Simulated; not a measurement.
# TaSnO3: one candidate structure, part 3 of 3

Aim: relax TaSnO3 from this start, structure reported for this formula (Pm-3m, No. 221), and see where it ends.

DFT r2SCAN, scalar-relativistic, plane waves, PAW.

## Step 4: Relaxing cell and atoms

input.yaml

```yaml
crystal:
  lattice:
    - [4.0395980555, 0.0, 0.0]
    - [0.0, 4.0395980555, 0.0]
    - [0.0, 0.0, 4.0395980555]
  atoms:
    - { symbol: Ta, position: [0.5, 0.5, 0.5] }
    - { symbol: Sn, position: [0.0, 0.0, 0.0] }
    - { symbol: O, position: [0.0, 0.5, 0.5] }
    - { symbol: O, position: [0.5, 0.0, 0.5] }
    - { symbol: O, position: [0.5, 0.5, 0.0] }
basis:
  ecutwfc: 500
kpoints:
  mp_grid: { grid: [10, 10, 10] }
hamiltonian:
  xc: r2scan
scf:
  occupations: { method: gaussian, width: 0.1 }
output:
  forces: true
  stress: true
  eigenvalues: true
relax:
  adjacent_minimum: "off"
  f_tol: 0.01
  max_steps: 80
  cell: { stress_tol: 0.05 }
```

Started as:

```sh
dft run input.yaml --threads 1 --pin off --max-ram 2560MiB --backend cpu --events-out ev --progress --plain --runs-dir out
```

The program printed, cut to the lines that bear on the results:

```text
Warning: RAYON_NUM_THREADS=1 ignored (pool sized by the plan → 1); use --threads N
[...]
Pseudopotentials: kind: paw
Pseudopotential: Ta, paw, valence charge 13, recommended cutoff 500 eV (meta_gga), Ta.paw
Pseudopotential: Sn, paw, valence charge 14, recommended cutoff 500 eV (meta_gga), Sn.paw
Pseudopotential: O, paw, valence charge 6, recommended cutoff 500 eV (meta_gga), O.paw
Functional definition: r2SCAN
[...]
Crystal: 5 atoms, lattice volume = 65.920 Å³
[...]
  cell:  # Å, volume = 65.9196 Å³
    - [4.0395980555, 0.0, 0.0]
    - [0.0, 4.0395980555, 0.0]
    - [0.0, 0.0, 4.0395980555]
  atoms:
    - { symbol: Ta, position: [0.49999999999999994, 0.49999999999999994, 0.49999999999999994] }
    - { symbol: Sn, position: [0.0, 0.0, 0.0] }
    - { symbol: O, position: [0.0, 0.49999999999999994, 0.49999999999999994] }
    - { symbol: O, position: [0.49999999999999994, 0.0, 0.49999999999999994] }
    - { symbol: O, position: [0.49999999999999994, 0.49999999999999994, 0.0] }
```

It took 22 s on 1 thread of Arm Neoverse V2, shared host; peak memory 0.53 GiB.

Relaxation path:

```csv
step,energy from step 1 (eV/cell),largest force component (eV/Å),pressure (GPa),volume (Å³)
1,0.0000,0.0000,0.02,65.92
2,0.0000,0.0000,0.02,65.92
```

Step 1 is the start. Step 2 repeats the geometry before it on a plane-wave basis chosen anew for that cell, so its energy need not be comparable with the rows above.

|  | before | after | change |
| --- | --- | --- | --- |
| a (Å) | 4.040 | 4.040 | 0.0 % |
| b (Å) | 4.040 | 4.040 | 0.0 % |
| c (Å) | 4.040 | 4.040 | 0.0 % |
| volume (Å³/atom) | 13.18 | 13.18 | 0.0 % |
| shortest distance (Å) | 2.020 | 2.020 | 0.0 % |
| space group (0.01 Å) | Pm-3m | Pm-3m | same |

The run keeps the 48 symmetry operations of the start, so it could not have lowered the symmetry.

## Step 5: Results

The summary covers parts 1 to 3. Changes of volume or cell count from the first structure of part 1.

Formation energies count from the elements, computed with the same settings in runs not shown here.

```
                          quantity                                                                      value
                              cell  a = 4.040 Å, b = 4.040 Å, c = 4.040 Å, α = 90.00°, β = 90.00°, γ = 90.00°
                       space group                                                            Pm-3m (No. 221)
                            volume                                                              13.18 Å³/atom
                   gap on the mesh                                                               none (metal)
formation energy from the elements                                                             -2.055 eV/atom
```

**Reading.** The space group stayed Pm-3m, and from the first guess the volume went from 11.68 to 13.18 Å³/atom. With -2.06 eV/atom it lies under the elements, which doesn't yet make it stable against other compounds of them. The runs treat Ta without spin-orbit coupling. The final runs have no spin polarisation, so no magnetic state was tried and one may lie lower.
